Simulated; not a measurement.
**Bi2TeSe2 (R-3m): cell relaxations under several functionals**

The task is cell relaxations under several functionals, for Bi2TeSe2 (R-3m).

All numbers are computed with the Python package of the program. The levels of theory stand in the script.

### Step 1. The system

It takes space group R-3m (No. 166, trigonal). Conventional cell: a = 4.183 Å, b = 4.183 Å, c = 29.137 Å, α = 90.00°, β = 90.00°, γ = 120.00°. Around Bi (site symmetry 3m) lie 3 Se at 2.93 Å and 3 Te at 3.06 Å. Te (site symmetry -3m) has 6 Bi at 3.06 Å in its first shell of neighbours. Around Se (site symmetry 3m) lie 3 Bi at 2.93 Å.

Input file bi2tese2.xyz:

```xyz
5
Lattice="2.0915 1.20752809 9.71233333 -2.0915 1.20752809 9.71233333 0.0 -2.41505618 9.71233333" Properties=species:S:1:pos:R:3 pbc="T T T"
Bi    0.00000000    0.00000000   11.59827422
Bi    0.00000000    0.00000000   17.53872578
Te    0.00000000    0.00000000    0.00000000
Se    0.00000000    0.00000000    6.16538920
Se    0.00000000    0.00000000   22.97161080
```

### Step 2. The script

Contents of lattice_bi2tese2.py:

```python
"""How the lattice of Bi2TeSe2 depends on the functional."""

import dft as az
import numpy as np

def edges_and_angles(cell):
    cell = np.asarray(cell)
    a, b, c = np.linalg.norm(cell, axis=1)
    cosines = cell[1] @ cell[2] / (b * c), cell[0] @ cell[2] / (a * c), cell[0] @ cell[1] / (a * b)
    return (a, b, c, *np.degrees(np.arccos(cosines)))


def main() -> None:
    cell = az.Crystal.from_extxyz("bi2tese2.xyz")

    base = (
        cell.calculation()
        .basis(20 * az.Ha, xc_grid=1)
        .kpoints(mesh=(6, 6, 6), center="monkhorst-pack")
        .scf(tolerance=1e-09)
        .occupations("Fixed")
        .relax(cell=True, force_tolerance=0.1, density_extrapolation="none")
    )

    levels = [("lda", "none"), ("blyp", "d3bj"), ("pbesol", "d3bj")]
    print("level            a       b       c    alpha   beta  gamma  V/atom  steps")
    for name, dispersion in levels:
        seen = []
        run = base.functional(name, dispersion=dispersion).session().plan()
        result = run.execute(on_event=lambda e: seen.append(e) if e["event"] == "relax_step" else None)
        cell = result.lattice.cell_ang
        label = name if dispersion == "none" else f"{name}+{dispersion}"
        print("{:13s} {:7.4f} {:7.4f} {:7.4f} {:6.2f} {:6.2f} {:6.2f}".format(label, *edges_and_angles(cell)), f"{abs(np.linalg.det(cell)) / len(result.lattice.sites):7.3f} {len(seen):5d}")


if __name__ == "__main__":
    main()
```

### Step 3. What the engine is handed

The package turns the script's settings into the engine's input (first run):

```yaml
crystal:
  lattice:
    - [2.0915, 1.20752809, 9.71233333]
    - [-2.0915, 1.20752809, 9.71233333]
    - [0.0, -2.41505618, 9.71233333]
  atoms:
    - { symbol: Bi, position: [0.3980600001366167, 0.3980600001366167, 0.3980600001366167] }
    - { symbol: Bi, position: [0.6019400002065896, 0.6019400002065896, 0.6019400002065896] }
    - { symbol: Te, position: [0.0, 0.0, 0.0] }
    - { symbol: Se, position: [0.21160000007262245, 0.21160000007262245, 0.21160000007262245] }
    - { symbol: Se, position: [0.7884000002705839, 0.7884000002705839, 0.7884000002705839] }
basis:
  ecutwfc: 544.22772491976
  xc_grid: 1
kpoints:
  mp_grid:
    grid: [6, 6, 6]
    shift: [0.5, 0.5, 0.5]
hamiltonian:
  xc: lda
  dispersion: none
scf:
  convergence:
    dr2_threshold: 1.0e-09
  occupations:
    method: fixed
relax:
  f_tol: 0.1
  density_extrapolation: none
  cell: {}
```

### Step 4. The run

On the command line:

```console
$ python lattice_bi2tese2.py
```

What it wrote:

```text
level            a       b       c    alpha   beta  gamma  V/atom  steps
DeckWarning: relax.cell: scf.convergence.dr2_threshold = 1e-9 eV is looser than the 5e-10 eV advised for a relaxation that steers and ends on the stress (1e-10 eV for each atom of the cell: 5). What an SCF threshold leaves in a stress goes as its square root, and in the free energy as the threshold itself, and one threshold admits the most on a small cell: of the crystals measured, under no hybrid functional and no lock of the moments, on runs that ended without the residual-converged pass, on stresses that held no estimate of that error, the worst erred by over 100 MPa in a component at 1e-7 eV an atom and by under 5 at 1e-10. Set scf.convergence.dr2_threshold to 5e-10 eV or tighter. The [...]
RunWarning: iter 1: σ=0 fill of 39 bands saw a band overlap (occupied 6.5131 eV > unoccupied 4.5368 eV) — on an unconverged iterate often a transient of an unconverged empty band; one that stands at the close is told there (band_overlap_at_count); if the run fails to converge, the spectrum is likely genuinely metallic at σ=0 — use a smearing of finite width or the tetrahedron method (which not every kind of run takes: see the entry of scf.occupations.method in the input reference), with at least one empty band (raise scf.n_extra_bands, or leave it out; where the count is already the smallest k-point's plane-wave count, raise basis.ecutwfc first)
lda            9.7863  9.7863  9.7863  24.73  24.73  24.73  28.847     6
blyp+d3bj      9.8352  9.8352  9.8352  25.03  25.03  25.03  29.955     6
pbesol+d3bj    9.6998  9.6998  9.6998  24.79  24.79  24.79  28.229     6
```

(Warnings from the package without file and line, shortened, repeats left out.)

Run time: 2.8 min. Hardware: 1 thread of Intel Xeon 6975P-C (Granite Rapids), shared host; peak memory 0.69 GiB.

### Step 5. Inputs of later runs

The engine's inputs for the other runs:

Run 2, against run 1:

```diff
@@ -20,2 +20,2 @@
-  xc: lda
-  dispersion: none
+  xc: blyp
+  dispersion: d3bj
```

Run 3, against run 1:

```diff
@@ -20,2 +20,2 @@
-  xc: lda
-  dispersion: none
+  xc: pbesol
+  dispersion: d3bj
```

### Step 6. The runs side by side

The 3 runs, in the order started:

```
run  functional  dispersion  energy (eV/atom)  final volume (Å³/atom)  pressure (GPa)  gap on the mesh (eV)  SCF cycles in all  CPU time (s)
  1         lda        none        -8353.3745                   28.85           -0.01                  0.48                 63            53
  2        blyp        d3bj        -8562.8441                   29.95            0.04                  0.58                 70            62
  3      pbesol        d3bj        -8447.4972                   28.23            0.00                  0.53                 61            51
```

Totals under unlike functionals or potentials can't be compared directly.

### Step 7. Path of the relaxation of run 1

Step by step:

```csv
step,energy from step 1 (eV/cell),largest force component (eV/Å),pressure (GPa),volume (Å³)
1,0.0000,1.7653,0.40,147.17
2,-0.2852,0.4193,0.27,148.89
3,-0.3320,0.0569,0.24,143.14
4,-0.3371,0.0425,-0.09,144.69
5,-0.3377,0.0174,-0.01,144.23
6,-0.3376,0.0174,-0.01,144.23
```

Step 1 is the start. Step 6 repeats the geometry before it on a plane-wave basis chosen anew for that cell, so its energy need not be comparable with the rows above.

Lengths and angles in the start's conventional setting:

|  | before | after | change |
| --- | --- | --- | --- |
| a (Å) | 4.183 | 4.191 | +0.2 % |
| b (Å) | 4.183 | 4.191 | +0.2 % |
| c (Å) | 29.137 | 28.448 | -2.4 % |
| volume (Å³/atom) | 29.43 | 28.85 | -2.0 % |
| shortest distance (Å) | 2.931 | 2.858 | -2.5 % |
| space group (0.01 Å) | R-3m | R-3m | same |

Forces and stress were held to the start's 12 operations: a distortion of lower symmetry was not tested.

### Step 8. The relaxation of run 3, step by step

The steps of the relaxation:

| step | E - E(step 1) (eV/cell) | largest force component (eV/Å) | pressure (GPa) | volume (Å³) |
| --- | --- | --- | --- | --- |
| 1 | 0.0000 | 1.7764 | -0.39 | 147.17 |
| 2 | -0.2800 | 0.5247 | 0.00 | 147.38 |
| 3 | -0.3651 | 0.0289 | 0.02 | 141.06 |
| 4 | -0.3700 | 0.0417 | -0.04 | 141.22 |
| 5 | -0.3705 | 0.0026 | 0.00 | 141.14 |
| 6 | -0.3704 | 0.0026 | 0.00 | 141.14 |

Step 1 is the start. Step 6 repeats the geometry before it on a plane-wave basis chosen anew for that cell, so its energy need not be comparable with the rows above.

Lengths and angles in the start's conventional setting:

|  | before | after | change |
| --- | --- | --- | --- |
| a (Å) | 4.183 | 4.165 | -0.4 % |
| b (Å) | 4.183 | 4.165 | -0.4 % |
| c (Å) | 29.137 | 28.191 | -3.2 % |
| volume (Å³/atom) | 29.43 | 28.23 | -4.1 % |
| shortest distance (Å) | 2.931 | 2.851 | -2.7 % |
| space group (0.01 Å) | R-3m | R-3m | same |

Forces and stress were held to the start's 12 operations: a distortion of lower symmetry was not tested.

### Step 9. Summary of results

```
       quantity                                             value
  runs compared                                                 3
 relaxed volume  28.23 (pbesol d3bj) to 29.95 Å³/atom (blyp d3bj)
gap on the mesh                      0.48 (lda) to 0.58 eV (blyp)
```

**Reading.** From smallest to largest: PBEsol+D3BJ (28.23 Å³ an atom, -4.1 % against the start), LDA (28.85 Å³ an atom, -2.0 % against the start) and BLYP+D3BJ (29.95 Å³ an atom, +1.8 % against the start). The spread is 6.1 % in volume. In run 1, over 4 moves the cell shrank by 2.0 % in volume, and the space group stayed R-3m. In run 3, the volume shrank by 4.1 % over 4 moves, and the space group stayed R-3m. Reading the output:
- Edges and angles that the script prints are those of the cell as typed, here a primitive one.
- Spin-orbit coupling, which matters for elements this heavy, is left out.
